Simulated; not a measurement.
# Ge: Sb on a Ge site, part 2 of 3

Aim: put Sb on a Ge site into a supercell of Ge (P6_3/mmc host), relax it, and see where its spin, its levels and any extra charge sit.

DFT PBE, scalar-relativistic, plane waves, PAW.

### 3 Relaxing the defect cell

Atoms within 3.2 Å of the site are nudged at random by about 0.03 Å, and the nearest get small starting moments, so that symmetry and spin can break.

input.yaml, as its differences from that of step 2:

```diff
@@ -6,3 +6,3 @@
   atoms:
-    - { symbol: Ge, position: [0.698117, 0.364784, 0.0] }
+    - { symbol: Sb, position: [0.700551191, 0.3689130841, 0.0006545531], spin: 0.5 }
     - { symbol: Ge, position: [0.198117, 0.864784, 0.0] }
@@ -31,3 +31,3 @@
     - { symbol: Ge, position: [0.385216, 0.051883, 0.0] }
-    - { symbol: Ge, position: [0.885216, 0.551883, 0.0] }
+    - { symbol: Ge, position: [0.887735111, 0.5549083597, 0.001791747], spin: 0.5 }
     - { symbol: Ge, position: [0.718549, 0.885216, 0.166667] }
@@ -42,6 +42,6 @@
     - { symbol: Ge, position: [0.551883, 0.71855, 0.833333] }
-    - { symbol: Ge, position: [0.801883, 0.135216, 0.0] }
+    - { symbol: Ge, position: [0.8034615489, 0.1336238657, 0.0010664905], spin: 0.5 }
     - { symbol: Ge, position: [0.301883, 0.635216, 0.0] }
     - { symbol: Ge, position: [0.135216, 0.968549, 0.166667] }
-    - { symbol: Ge, position: [0.635216, 0.468549, 0.166667] }
+    - { symbol: Ge, position: [0.6350438601, 0.4673541323, 0.166943168], spin: 0.5 }
     - { symbol: Ge, position: [0.46855, 0.801883, 0.333333] }
@@ -52,4 +52,6 @@
     - { symbol: Ge, position: [0.635216, 0.968549, 0.666667] }
-    - { symbol: Ge, position: [0.46855, 0.301883, 0.833333] }
+    - { symbol: Ge, position: [0.4663391875, 0.3034570634, 0.8356776761], spin: 0.5 }
     - { symbol: Ge, position: [0.96855, 0.801883, 0.833333] }
+magnetization:
+  spin_polarized: true
 basis:
@@ -67,5 +69,10 @@
   stress: false
-  eigenvalues: true
+  eigenvalues: false
   bader: false
-  write_density: true
+  write_density: false
   volumetric_format: npy
+  populations: true
+relax:
+  adjacent_minimum: "off"
+  max_steps: 30
+  f_tol: 0.05
```

Run with:

```bash
$ dft run input.yaml --threads 8 --pin off --max-ram 16384MiB --backend cpu --events-out ev --progress --plain --runs-dir out
```

Output:

```text
settings of this run that can trade accuracy for cost: output.eigenvalues: false. Do not mix this run's numbers with those of runs without the same settings; the input reference describes each key
Warning: RAYON_NUM_THREADS=8 ignored (pool sized by the plan → 8); use --threads N
Engine: dft, aarch64-unknown-linux-gnu
Pseudopotentials: kind: paw
Pseudopotential: Sb, paw, valence charge 15, recommended cutoff 420 eV (normal), Sb.paw
Pseudopotential: Ge, paw, valence charge 14, recommended cutoff 420 eV (normal), Ge.paw
Functional definition: PBE
  parameter kappa = 0.804
  parameter beta = 0.06672455060314922
  exchange = pbe_x(kappa = kappa, mu = beta*pi^2/3)
  correlation = pbe_c(beta = beta)
Crystal: 48 atoms, lattice volume = 1096.000 Å³
Basis set: ecut = 420 eV, 21365 PW (Γ), exchange–correlation on 128×128×192 points (8 copies of the dense FFT grid, shifted against one another)
Bands: 406, of which v1, the nominal top of the filled ones, is band 337 counted from 1 (336 counted from 0)
Symmetry: 1 space group operations
Space group: P1 (ITA 1), of the structure as read, at distance tolerance 1.0e-4 Å
Magnetic group: BNS 1.1 (UNI 1), of the structure as read, at distance tolerance 1.0e-4 Å
k-points: 8
Non-local potential: Sb, projectors of the file, l = 0: 2, l = 1: 2, l = 2: 2, l = 3: 2
Non-local potential: Ge, projectors of the file, l = 0: 2, l = 1: 2, l = 2: 3, l = 3: 1
PAW form: soft (Blöchl's): semilocal exchange-correlation on the pseudo side does not see the compensation charge
PAW one-centre angular grid: Sb, 590 points (default); XC on 64 Gauss nodes
PAW one-centre angular grid: Ge, 590 points (default); XC on 64 Gauss nodes
Initial density: superposition of atomic densities (chi_scale 0.1, normalization cell)
Starting moments: Σ|m| = 2.5 μB on 5 of 48 sites
Initial wavefunctions: pseudopotential atomic-orbital guess
Functional: x = pbe(κ = 0.804, μ = 0.2195149727645171), c = pbe(β = 0.06672455060314922)
iter 1 solved again at ethr=1.77e-3 eV; its pass at ethr=3.10e-3 eV (dr2=1.19e1 eV) is discarded
SCF iter   1: F=—  HF=-208346.935751 eV  |F-HF|=—  |Δ(HF+E_count)|=         —  Δρ=2.27e-2 (↑2.21e-2 ↓2.27e-2)  dr2=1.19e1  dr2_m=2.14e0  M=0.154 μB ∫|m|=0.234 μB  β_m=0.30  ethr=1.77e-3  ⟨swp⟩=5.6  Hψ=28817  notcnv=0  defer=8
preconditioner: auto → Kerker (q_TF=auto, 2.515 Å⁻¹)  [metal: Δε(μ)=0.010 eV  Ē_g=22.284 eV  σ=0.050 eV  W_gap=0.12  n_scr=300 (ndim 8)  ℏωp=28.9 eV  f_vac=0.007  D(μ)=15.92/eV (n_scr^D=78)]
spin=Collinear: Kerker preconditioning applied to the charge; magnetization (m = ρ↑ − ρ↓) channel mixes plain (no charge-response kernel on spin).
SCF iter   2: F=—  HF=-208346.719387 eV  |F-HF|=—  |Δ(HF+E_count)|=   2.16e-1  Δρ=1.74e-2 (↑1.67e-2 ↓1.74e-2)  dr2=8.24e0  dr2_m=1.07e0  M=0.121 μB ∫|m|=0.183 μB  β_m=0.30  ethr=1.77e-3  ⟨swp⟩=1.2  Hψ=6526  notcnv=0  defer=9
SCF iter   3: F=—  HF=-208345.512190 eV  |F-HF|=—  |Δ(HF+E_count)|=    1.21e0  Δρ=8.10e-3 (↑7.76e-3 ↓8.10e-3)  dr2=6.84e-1  dr2_m=5.31e-1  M=0.104 μB ∫|m|=0.151 μB  β_m=0.30  ethr=1.22e-3  ⟨swp⟩=4.1  Hψ=8274  notcnv=0  defer=67
SCF iter   4: F=—  HF=-208345.575254 eV  |F-HF|=—  |Δ(HF+E_count)|=   6.31e-2  Δρ=5.69e-3 (↑5.69e-3 ↓5.63e-3)  dr2=3.63e-1  dr2_m=2.61e-1  M=0.084 μB ∫|m|=0.120 μB  β_m=0.30  ethr=1.02e-4  ⟨swp⟩=3.0  Hψ=11869  notcnv=0  defer=925
SCF iter   5: F=—  HF=-208345.717090 eV  |F-HF|=—  |Δ(HF+E_count)|=   1.42e-1  Δρ=3.89e-3 (↑3.89e-3 ↓3.51e-3)  dr2=5.32e-2  dr2_m=1.29e-1  M=0.068 μB ∫|m|=0.096 μB  β_m=0.30  ethr=5.40e-5  ⟨swp⟩=2.0  Hψ=11048  notcnv=0  defer=925
SCF iter   6: F=—  HF=-208345.743200 eV  |F-HF|=—  |Δ(HF+E_count)|=   2.61e-2  Δρ=2.61e-3 (↑2.61e-3 ↓2.54e-3)  dr2=1.11e-2  dr2_m=6.43e-2  M=0.055 μB ∫|m|=0.077 μB  β_m=0.30  ethr=7.91e-6  ⟨swp⟩=2.0  Hψ=11251  notcnv=0  defer=931
SCF iter   7: F=—  HF=-208345.759690 eV  |F-HF|=—  |Δ(HF+E_count)|=   1.65e-2  Δρ=1.87e-3 (↑1.75e-3 ↓1.87e-3)  dr2=4.22e-3  dr2_m=3.19e-2  M=0.044 μB ∫|m|=0.062 μB  β_m=0.30  ethr=1.65e-6  ⟨swp⟩=2.0  Hψ=11554  notcnv=0  defer=968
Mixer restart at iter 7: flushing history
spin-set hold released at iteration 7 (site moments contracting): the magnetisation degrees of freedom join the quasi-Newton model from the next iteration; the mixer history was flushed
SCF iter   8: F=—  HF=-208345.762280 eV  |F-HF|=—  |Δ(HF+E_count)|=   2.59e-3  Δρ=1.31e-3 (↑1.25e-3 ↓1.31e-3)  dr2=3.25e-3  dr2_m=1.59e-2  M=0.036 μB ∫|m|=0.050 μB  β_m=0.65  ethr=6.28e-7  ⟨swp⟩=2.5  Hψ=10826  notcnv=0  defer=968
SCF iter   9: F=—  HF=-208345.767283 eV  |F-HF|=—  |Δ(HF+E_count)|=   5.00e-3  Δρ=9.98e-5 (↑9.45e-5 ↓9.98e-5)  dr2=1.12e-3  dr2_m=1.36e-5  M=0.010 μB ∫|m|=0.014 μB  β_m=0.59  ethr=4.83e-7  ⟨swp⟩=2.0  Hψ=10946  notcnv=0  defer=972
SCF iter  10: F=—  HF=-208345.767401 eV  |F-HF|=—  |Δ(HF+E_count)|=   1.17e-4  Δρ=5.60e-5 (↑5.60e-5 ↓5.43e-5)  dr2=7.83e-4  dr2_m=2.87e-6  M=0.007 μB ∫|m|=0.009 μB  β_m=0.80  ethr=1.67e-7  ⟨swp⟩=2.0  Hψ=10203  notcnv=0  defer=972
SCF iter  11: F=—  HF=-208345.767700 eV  |F-HF|=—  |Δ(HF+E_count)|=   2.99e-4  Δρ=1.62e-5 (↑1.61e-5 ↓1.62e-5)  dr2=1.43e-4  dr2_m=7.49e-8  M=-0.000 μB ∫|m|=0.001 μB  β_m=0.90  ethr=1.16e-7  ⟨swp⟩=2.0  Hψ=7086  notcnv=0  defer=972
SCF iter  12: F=-208345.767678 eV  HF=-208345.767688 eV  |F-HF|=9.50e-6  |Δ(HF+E_count)|=   1.23e-5  Δρ=9.38e-6 (↑9.38e-6 ↓9.01e-6)  dr2=2.10e-5  dr2_m=1.03e-7  M=-0.002 μB ∫|m|=0.002 μB  ethr=9.29e-9  ⟨swp⟩=1.2  Hψ=13656  notcnv=0
WARN: the starting moments were not kept: the SCF closed with an absolute magnetisation of 2.4e-3 μB, where they sum to 2.5 μB in size (5 sites). That is at most 0.1 of that sum. Measured as dr2_m measures the in/out step, that magnetisation stands 2.8e-8 eV from none, at or under the dr2_threshold of 6.3e-5 eV: it is no larger than a step whose dr2_m would equal this threshold. The system may hold no moment; this SCF shows only that its start led to no more than that. To try another start: raise the starting moments (crystal.atoms[].spin, magnetization.per_species, magnetization.initial_magnetization, or on a non-collinear deck that types none of these the spinor_matrix: blocks that start its atoms; where the total moment is fixed, keep their sum and leave initial_magnetization as it is; typed ones take the place of any that the run laid by itself, positive ones on a crystal's lanthanoids without a Hubbard term where scf.initial_density.shell_occupations: [] is typed) or, if the notice of its spin-set hold's release reads "site moments contracting" or "site moments show no strong build", lengthen the hold (scf.mixing.spin_hold: { on: { confirm: 4 } }). Each may lead to a state that holds a moment. A second SCF, from the converged charge density, with the starting moments and any scf.initial_density.shell_occupations laid on it anew, would have followed, and was not run: the deck does not ask for one (magnetization.retry_lost_moments is false, the default). To let it run, set magnetization.retry_lost_moments: true and run the deck again, where that key's refused combinations let it; where memory then withholds it, that run's warning says so.
SCF 1 converged in 12 iterations: F = -208345.767678 eV  dr2 = 2.10e-5
relax step   1: F+E_penalty+E_count = -208345.76767836 eV  Δ(F+E_penalty+E_count) = +0.000e0 eV  max|allowed force component| = 1.986e0 eV/Å  Δτ_max = 0.0000 Å  (12 SCF iters, dr2 threshold 6.25e-5 eV, accepted)
[... 14 lines left out ...]
relax step   2: F+E_penalty+E_count = -208346.37473996 eV  Δ(F+E_penalty+E_count) = -6.071e-1 eV  max|allowed force component| = 1.623e-1 eV/Å  Δτ_max = 0.1958 Å  (6 SCF iters, dr2 threshold 1.00e-4 eV, accepted)
[... 23 lines left out ...]
relax step   4: F+E_penalty+E_count = -208346.39448998 eV  Δ(F+E_penalty+E_count) = -1.949e-3 eV  max|allowed force component| = 2.803e-2 eV/Å  Δτ_max = 0.0141 Å  (7 SCF iters, accepted)
SCF converged after 7 iterations
Magnetization: 0.0000 μB (336.5000 up, 336.5000 down)
Absolute magnetization: 0.0000 μB (∫|ρ↑−ρ↓|, with the PAW one-centre terms)
Spin contamination: 0.0000 ħ² per cell (⟨S²⟩ above its minimum at these occupations)
Per-site moments (μB) at R_I (Å): [(1.8519543465719761e-7, 1.0881942278621917), (-2.6165118825498353e-8, 1.010287879746997), (-1.2558335414725656e-8, 1.0060726844642047), (-5.654029128281809e-9, 1.0043856676183207), (-1.116094980833226e-8, 1.0081675411056543), (-9.094108045325215e-8, 1.005966180453953), (-2.8354295313218197e-8, 1.0065707487482902), (-2.7861205978613914e-8, 1.0065920120440672), (6.651498290118391e-9, 1.008156557625466), (-2.374040823340064e-7, 1.00586390490526), (1.2708719607427087e-7, 1.0044240785482865), (-4.5827467327196285e-8, 1.0060494292346178), (5.684040331388064e-8, 1.0072465656385625), (-1.636026378360505e-8, 1.008057382000096), (3.896894526209057e-9, 1.0070435527496922), (1.367940043373535e-7, 1.0068533713305188), (3.984844669447296e-9, 1.008322978321331), (1.3436568772289524e-8, 1.0086611380358383), (2.1945115533918615e-8, 1.0075215284551504), (1.1341503015693517e-8, 1.0075518471965448), (-1.689264728644355e-9, 1.008336581620124), (5.9605590992750974e-9, 1.0086597118795546), (-9.64083057702283e-9, 1.006603633774041), (2.292434780659753e-8, 1.0069891204004475), (-8.330321420889031e-9, 1.0127269245983719), (1.1819695757974627e-7, 1.006603633774041), (-1.6357661725668284e-8, 1.006899574658051), (-8.977941326811748e-9, 1.0070435527496922), (-5.9907098031536904e-9, 1.0111998031061007), (-7.66883612492182e-9, 1.0078424446043437), (-1.304381663733382e-8, 1.0075518471965448), (-1.3123522981075354e-8, 1.0075215284551504), (2.982200737227161e-8, 1.0112283349632958), (-8.925567948293318e-9, 1.007902228656937), (-1.0762043346116182e-8, 1.0069891204004475), (-7.856036599502561e-9, 1.0069411955853682), (-3.9289664419571764e-8, 1.0060894316314573), (-6.7644257809529755e-9, 1.00925790864103), (1.0305631984325677e-8, 1.0060726844642047), (-5.3324751386549705e-8, 1.0043856676183207), (2.72368320873135e-8, 1.0077419042335463), (2.3553692005065368e-8, 1.008926128825112), (2.4450664112853456e-8, 1.0065707487482902), (5.091763049832509e-8, 1.0065920120440672), (5.876843780040172e-9, 1.0078816241234763), (4.7102564937579335e-8, 1.009023420375179), (-1.0744276022830804e-7, 1.0044240785482865), (3.43379118112883e-8, 1.0060494292346178)]
Free energy (F): -208346.394490 eV
Harris-Foulkes:  -208346.394490 eV  (|F-HF|=6.00e-9)
Internal energy: -208346.389750 eV  (E = F + TS)
E sigma→0 (E₀):  -208346.392120 eV
Entropy (-TS):   -0.004740 eV (-0.099 meV/atom)
Fermi energy:    9.076106 eV
--- Per-component energies (eV) ---
  E_band       = -7189.152432
  E_kinetic    = 5454.858747
  E_local      = -118165.430599  (includes V_loc(G=0)·N_el)
  E_nonlocal   = 20035.311847
  E_hartree    = 51913.548614
  E_xc         = -3694.751020
  E_vxc        = -3138.957337  (∫ρ·V_xc dr)
  E_paw        = -99509.150030  (= ΣΔE_a)
  E_vpaw       = -15202.048464  (= ΣTr[D̂ρ^β])
  E_aug_tail   = 0.016652  (compensation charges beyond the density's cutoff)
  E_ewald      = -64380.793960
  E_smearing   = -0.004740  (= −TS)
  E_closure    = 0.000000  (closes the sum)
  Σ components = -208346.394490   (vs F -208346.394490, Δ=0.00e0)
--- Forces (eV/Å), atoms counted from 1 ---
  atom   1  Sb    -0.00023490    -0.00183476    -0.00274460
  atom   2  Ge    -0.01375793     0.00682702     0.02803121
  atom   3  Ge    -0.00019030     0.00490294    -0.00242750
  atom   4  Ge     0.00774779    -0.00053326     0.00100122
  atom   5  Ge    -0.00023152     0.00142175    -0.00319106
  atom   6  Ge     0.00128042     0.00280662     0.00903149
  atom   7  Ge     0.00854227    -0.00244324     0.00127869
  atom   8  Ge     0.00626211    -0.00853942    -0.00010574
  atom   9  Ge    -0.00030591    -0.00052896    -0.00457174
  atom  10  Ge    -0.00598903    -0.00202232     0.01044471
  atom  11  Ge     0.00182022    -0.00826515    -0.00183652
  atom  12  Ge    -0.00444644    -0.00427255    -0.00003076
  atom  13  Ge    -0.00001205    -0.00145338     0.00288577
  atom  14  Ge     0.00674767    -0.00363750    -0.00420455
  atom  15  Ge    -0.00385002    -0.00460576     0.00156889
  atom  16  Ge    -0.00404177     0.00249850     0.00464868
  atom  17  Ge    -0.00307437     0.00255296    -0.00221685
  atom  18  Ge     0.00331107    -0.00364284    -0.00603845
  atom  19  Ge    -0.00716695    -0.00135154     0.00007377
  atom  20  Ge    -0.00210523     0.00609645     0.00038390
  atom  21  Ge    -0.00387820     0.00065350    -0.00214494
  atom  22  Ge     0.00530951    -0.00139778    -0.00530854
  atom  23  Ge    -0.00447691    -0.00383265     0.00474946
  atom  24  Ge     0.00060471     0.00549435     0.00103787
  atom  25  Ge    -0.00324408     0.00167551    -0.01035422
  atom  26  Ge     0.00121596     0.00309681    -0.01073649
  atom  27  Ge     0.00337546    -0.00111990    -0.00052626
  atom  28  Ge     0.00243496     0.00411865     0.00035240
  atom  29  Ge    -0.00037708     0.00498268     0.01133671
  atom  30  Ge     0.00168219     0.00021605    -0.01597744
  atom  31  Ge     0.00332994    -0.00096095    -0.00010965
  atom  32  Ge     0.00376607    -0.00175638    -0.00222936
  atom  33  Ge    -0.00252980     0.00073855     0.01131296
  atom  34  Ge     0.00107808    -0.00116552    -0.01543562
  atom  35  Ge    -0.00003505    -0.00302482     0.00004813
  atom  36  Ge     0.00331086    -0.00156879    -0.00105311
  atom  37  Ge    -0.00531841     0.00422192    -0.00215448
  atom  38  Ge     0.01237949    -0.00641925     0.00293900
  atom  39  Ge     0.00407189    -0.00147967    -0.00468307
  atom  40  Ge     0.00346460     0.00442336    -0.00323969
  atom  41  Ge    -0.00289870     0.00199889     0.00477042
  atom  42  Ge    -0.00150861     0.00618586     0.00508994
  atom  43  Ge    -0.00611693    -0.00074242    -0.00152307
  atom  44  Ge    -0.00197727     0.00278720    -0.00139974
  atom  45  Ge    -0.00236678     0.00469114     0.00462259
  atom  46  Ge    -0.00264711    -0.00025928     0.00522098
  atom  47  Ge    -0.00082390    -0.00291015    -0.00335171
  atom  48  Ge     0.00186456    -0.00262094    -0.00322763
  max |Σ_I F_I| component: 5.98e-6 eV/Å
--- Relaxed structure (4 steps of the walk, 4 accepted, 0 SCFs on fresh bases) ---
  F+E_penalty+E_count = -208346.39448998 eV   max|allowed force component| = 2.803e-2 eV/Å
  atoms:
    - { symbol: Sb, position: [0.6971913377672698, 0.3642450131567242, 0.00015664558169806164] }
    - { symbol: Ge, position: [0.19826861177812394, 0.8654867353982751, 0.00017838033807293652] }
    - { symbol: Ge, position: [0.03529893123822452, 0.1992486205415477, 0.17002896771073495] }
    - { symbol: Ge, position: [0.5304356876557447, 0.7020644433039185, 0.1681663875192445] }
    - { symbol: Ge, position: [0.36495639692925297, 0.031106715496033274, 0.33443049210667125] }
    - { symbol: Ge, position: [0.868959540878552, 0.5335002875741021, 0.33719001848463276] }
    - { symbol: Ge, position: [0.6986215985268609, 0.8647505859148743, 0.5001095359042793] }
    - { symbol: Ge, position: [0.19864692415991714, 0.36468236539245663, 0.5001274259011955] }
    - { symbol: Ge, position: [0.030699580288207396, 0.6968488987746259, 0.6658825280355132] }
    - { symbol: Ge, position: [0.5319188146659755, 0.19650298457934628, 0.66318204317195] }
    - { symbol: Ge, position: [0.36239944667448265, 0.5341643477890149, 0.8320885654847711] }
    - { symbol: Ge, position: [0.8653657993044142, 0.02924475756399455, 0.8302140536692716] }
    - { symbol: Ge, position: [0.1186195838235144, 0.4469320911309119, 9.880459529432173e-5] }
    - { symbol: Ge, position: [0.6132981308613814, 0.9437864090456374, 0.00010107981899225293] }
    - { symbol: Ge, position: [0.4454466268396129, 0.2798065499275974, 0.1688387454164372] }
    - { symbol: Ge, position: [0.9500162555215467, 0.7862484607407092, 0.16930799891928866] }
    - { symbol: Ge, position: [0.7810240188167764, 0.1149899227557721, 0.33414220619904644] }
    - { symbol: Ge, position: [0.28269894269768125, 0.6151937158502497, 0.33424890784451833] }
    - { symbol: Ge, position: [0.11473413058093482, 0.949277357442156, 0.5007472751788143] }
    - { symbol: Ge, position: [0.6140830916693207, 0.4487006143939051, 0.4994952372939552] }
    - { symbol: Ge, position: [0.4469913609730688, 0.780935183234017, 0.6660608031689006] }
    - { symbol: Ge, position: [0.9485587977914794, 0.2810271384722927, 0.6659527557479499] }
    - { symbol: Ge, position: [0.7809025069507964, 0.6169776339968671, 0.8309638998078545] }
    - { symbol: Ge, position: [0.27672819454433184, 0.11114885964470642, 0.8314248701828617] }
    - { symbol: Ge, position: [0.386440558963552, 0.05344387883460838, 0.0001204445674759802] }
    - { symbol: Ge, position: [0.8979553819731172, 0.5651203098634379, 0.00013550520829651302] }
    - { symbol: Ge, position: [0.7194409085272742, 0.8858023647789106, 0.1680288037288149] }
    - { symbol: Ge, position: [0.21842774241744536, 0.38660389253095734, 0.16769075652124543] }
    - { symbol: Ge, position: [0.05369290994213055, 0.7197891024087683, 0.334227227667924] }
    - { symbol: Ge, position: [0.5521972059052803, 0.21791262211190124, 0.33489951069898966] }
    - { symbol: Ge, position: [0.38533464367974835, 0.5514373569032675, 0.5000816567347589] }
    - { symbol: Ge, position: [0.8854143164391299, 0.051469465688646854, 0.5001071727856846] }
    - { symbol: Ge, position: [0.7195629869841496, 0.38564178561580853, 0.6659651767980588] }
    - { symbol: Ge, position: [0.21744958431220254, 0.8831579379928518, 0.66537586595559] }
    - { symbol: Ge, position: [0.05078704311924798, 0.2189625595480874, 0.8325004072140492] }
    - { symbol: Ge, position: [0.5516155125337832, 0.7178940485494935, 0.832173518808453] }
    - { symbol: Ge, position: [0.8104229352033374, 0.1181072979093874, 0.00011917982935288896] }
    - { symbol: Ge, position: [0.3033635624615232, 0.6362597869829256, 0.00012802201009494418] }
    - { symbol: Ge, position: [0.13756900665406846, 0.9699026122414067, 0.16749004641574491] }
    - { symbol: Ge, position: [0.6310887176700772, 0.47669660195528785, 0.180044670128311] }
    - { symbol: Ge, position: [0.46872956569259844, 0.8026421276834106, 0.33482041748646674] }
    - { symbol: Ge, position: [0.9682248219833071, 0.30185367782410377, 0.33440245636532995] }
    - { symbol: Ge, position: [0.8008722706139049, 0.6360504375256626, 0.5007423809847167] }
    - { symbol: Ge, position: [0.30033963308025974, 0.13540819344539434, 0.49960664689827605] }
    - { symbol: Ge, position: [0.13401391225376966, 0.467937785245509, 0.6653899428483169] }
    - { symbol: Ge, position: [0.6339324464743729, 0.9675574685096278, 0.6658234099892417] }
    - { symbol: Ge, position: [0.45115148021102824, 0.2969109579670099, 0.8202785034224456] }
    - { symbol: Ge, position: [0.9702574404672206, 0.8025095409638003, 0.8328442835504135] }
--- Löwdin populations: 48 sites ---
  site symbol       q [e]    m [muB]
     0     Sb     14.6210     0.0000
     1     Ge     13.9808    -0.0000
     2     Ge     13.9804    -0.0000
     3     Ge     13.9805    -0.0000
     4     Ge     13.9917    -0.0000
     5     Ge     13.9818    -0.0000
     6     Ge     13.9789    -0.0000
     7     Ge     13.9789    -0.0000
     8     Ge     13.9917    -0.0000
     9     Ge     13.9818    -0.0000
    10     Ge     13.9805     0.0000
    11     Ge     13.9804    -0.0000
    12     Ge     13.9875     0.0000
    13     Ge     13.9837    -0.0000
    14     Ge     13.9823     0.0000
    15     Ge     13.9817     0.0000
    16     Ge     13.9858    -0.0000
    17     Ge     13.9823     0.0000
    18     Ge     13.9810     0.0000
    19     Ge     13.9810     0.0000
    20     Ge     13.9858    -0.0000
    21     Ge     13.9823     0.0000
    22     Ge     13.9817     0.0000
    23     Ge     13.9823     0.0000
    24     Ge     13.9926    -0.0000
    25     Ge     14.0238     0.0000
    26     Ge     13.9796    -0.0000
    27     Ge     13.9799    -0.0000
    28     Ge     13.9892    -0.0000
    29     Ge     13.9811    -0.0000
    30     Ge     13.9792    -0.0000
    31     Ge     13.9792    -0.0000
    32     Ge     13.9892     0.0000
    33     Ge     13.9811    -0.0000
    34     Ge     13.9799    -0.0000
    35     Ge     13.9796    -0.0000
    36     Ge     14.0276    -0.0000
    37     Ge     13.9879     0.0000
    38     Ge     13.9817     0.0000
    39     Ge     14.0267    -0.0000
    40     Ge     13.9827     0.0000
    41     Ge     13.9881     0.0000
    42     Ge     13.9822     0.0000
    43     Ge     13.9822     0.0000
    44     Ge     13.9827     0.0000
    45     Ge     13.9881     0.0000
    46     Ge     14.0267    -0.0000
    47     Ge     13.9817     0.0000
  spilling = 0.001489 (of n_electrons = 673.000000)
settings of this run that can trade accuracy for cost: output.eigenvalues: false. Do not mix this run's numbers with those of runs without the same settings; the input reference describes each key
```

It took 6.1 min on 8 threads of Arm Neoverse V2, shared host; peak memory 12 GiB.

```
step  energy from step 1 (eV)  largest force component (eV/Å)
   1                    0.000                           1.986
   2                   -0.607                           0.162
   3                   -0.625                           0.052
   4                   -0.627                           0.028
```

[end of part 2 of 3]
